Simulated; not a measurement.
# SiGeNH (triplet): geometry optimisation

Aim: relax a generated start of SiGeNH (triplet) and see which bonds hold.

Computed with an electronic-structure code, Gaussian basis. Level: UKS PBE0/def2-TZVP.

## Step 1: The starting structure

4 atoms, charge 0, spin multiplicity 3.

Atoms are counted from 1 here; the program's logs count them from 0.

Bond lengths: N1–Ge2 1.625 Å, Ge2–Si3 2.382 Å, Si3–H4 1.492 Å. Angles: N1–Ge2–Si3 162.4°, Ge2–Si3–H4 110.6°.

The start was built by rule and, where that kept it together, relaxed with GFN2-xTB. Sticks and bond lists go by distance. No spin-orbit coupling is included. 

## Step 2: Relaxation

Input file in.yaml:

```yaml
crystal:
  periodic: [false, false, false]
  atoms:
    - {symbol: N, position_ang: [-2.011207, -0.112292, -0.001080]}
    - {symbol: Ge, position_ang: [-0.402304, 0.115885, 0.000567]}
    - {symbol: Si, position_ang: [1.946802, -0.279982, -0.001155]}
    - {symbol: H, position_ang: [2.695393, 1.010386, 0.006317]}
basis:
  gaussian: {orbitals: def2-TZVP}
magnetization: {spin_polarized: true, initial_magnetization: 2}
hamiltonian: {xc: pbe0}
relax: {f_tol: 0.004, max_steps: 80}
```

Run with:

```bash
dft run in.yaml --threads 1 --pin off --events-out ev --progress --plain --max-ram 2176MiB
```

What it wrote (excerpt; [...] marks lines left out):

```text
Functional definition: PBE0
  name "PBE0"
  cite "Adamo & Barone, J. Chem. Phys. 110, 6158 (1999) doi:10.1063/1.478522"
  cite "Perdew, Burke & Ernzerhof, Phys. Rev. Lett. 77, 3865 (1996) doi:10.1103/PhysRevLett.77.3865"
  parent pbe
[...]
868 factors; their error is unknown
[...]
mean field -65885.44460586 eV, -2421.2454305071 hartree, gradient 1.8e-5 eV, S^2 2.161396; 3 other end points of the search recorded, 0 dependent functions left out
[...]
reference -65885.44463046 eV, -2421.2454314110 hartree; 28, 26 occupied and 94, 96 virtual orbitals, 868 factors
relax step   1: F+E_penalty+E_count = -65885.44460586 eV  Δ(F+E_penalty+E_count) = +0.000e0 eV  max|allowed force component| = 3.691e0 eV/Å  Δτ_max = 0.0000 Å  (95 SCF iters, accepted)
[...]
relax step   7: F+E_penalty+E_count = -65885.65614121 eV  Δ(F+E_penalty+E_count) = +6.935e-5 eV  max|allowed force component| = 5.140e-2 eV/Å  Δτ_max = 0.0083 Å  (54 SCF iters, rejected (line search))
[...]
relax step   8: F+E_penalty+E_count = -65885.65625290 eV  Δ(F+E_penalty+E_count) = -4.233e-5 eV  max|allowed force component| = 1.362e-3 eV/Å  Δτ_max = 0.0040 Å  (55 SCF iters, accepted)
868 factors; their error is unknown
[...]
mean field -65885.65625290 eV, -2421.2532083922 hartree, gradient 2.5e-5 eV, S^2 2.232457; 4 other end points of the search recorded, 0 dependent functions left out
[...]
reference -65885.65627693 eV, -2421.2532092754 hartree; 28, 26 occupied and 94, 96 virtual orbitals, 868 factors
Total energy: -65885.65627693 eV, -2421.2532092754 hartree
Atom 0 at    -1.980540    -0.233578    -0.001760 Å, force     0.001047    -0.000761    -0.000004 eV/Å
Atom 1 at    -0.336636     0.284600     0.001536 Å, force    -0.001362     0.000640     0.000003 eV/Å
Atom 2 at     1.841486    -0.270096    -0.001122 Å, force    -0.000634     0.001358     0.000008 eV/Å
Atom 3 at     2.704374     0.953071     0.005995 Å, force     0.000949    -0.001238    -0.000007 eV/Å
Dipole moment:     0.709554     0.126523     0.000873 e Å
```

It took 77 s on 1 thread of Arm Neoverse V1, shared host; peak memory 0.3 GiB.

The steps of the relaxation:

```csv
step,energy from step 1 (eV),largest force component (eV/Å)
1,0.0000,3.6914
2,-0.1465,1.9236
3,-0.2094,0.1369
4,-0.2110,0.0744
5,-0.2107,0.1067
6,-0.2116,0.0201
7,-0.2115,0.0514
8,-0.2116,0.0014
```

Close pairs (by a distance rule), those that changed most:

```csv
bond,before (Å),after (Å),change (Å)
Ge2–Si3,2.382,2.248,-0.135
N1–Ge2,1.625,1.724,+0.099
Si3–H4,1.492,1.497,+0.005
```

Mulliken charges at the end point, from the report:

```csv
atom,value (e)
N1,-0.33
Ge2,0.28
Si3,0.00
H4,0.05
```

At the end: Bond lengths: N1–Ge2 1.724 Å, Ge2–Si3 2.248 Å, Si3–H4 1.497 Å. Angles: N1–Ge2–Si3 148.2°, Ge2–Si3–H4 110.9°.

## Step 3: Outcome

| quantity | value |
| --- | --- |
| steps | 8 |
| energy gained | 0.212 eV |
| shift from the start (rms) | 0.125 Å |
| total energy | -65885.6563 eV |
| dipole moment | 3.46 D |
| ⟨S²⟩ | 2.232 |

**Reading.** The bonds of the start are those of the end. Ge2–Si3 went from 2.382 to 2.248 Å. The determinant is spin-contaminated (excess 0.23). No vibrations were run, so this is a stationary point, not a proven minimum, and this spin need not be the ground state's.
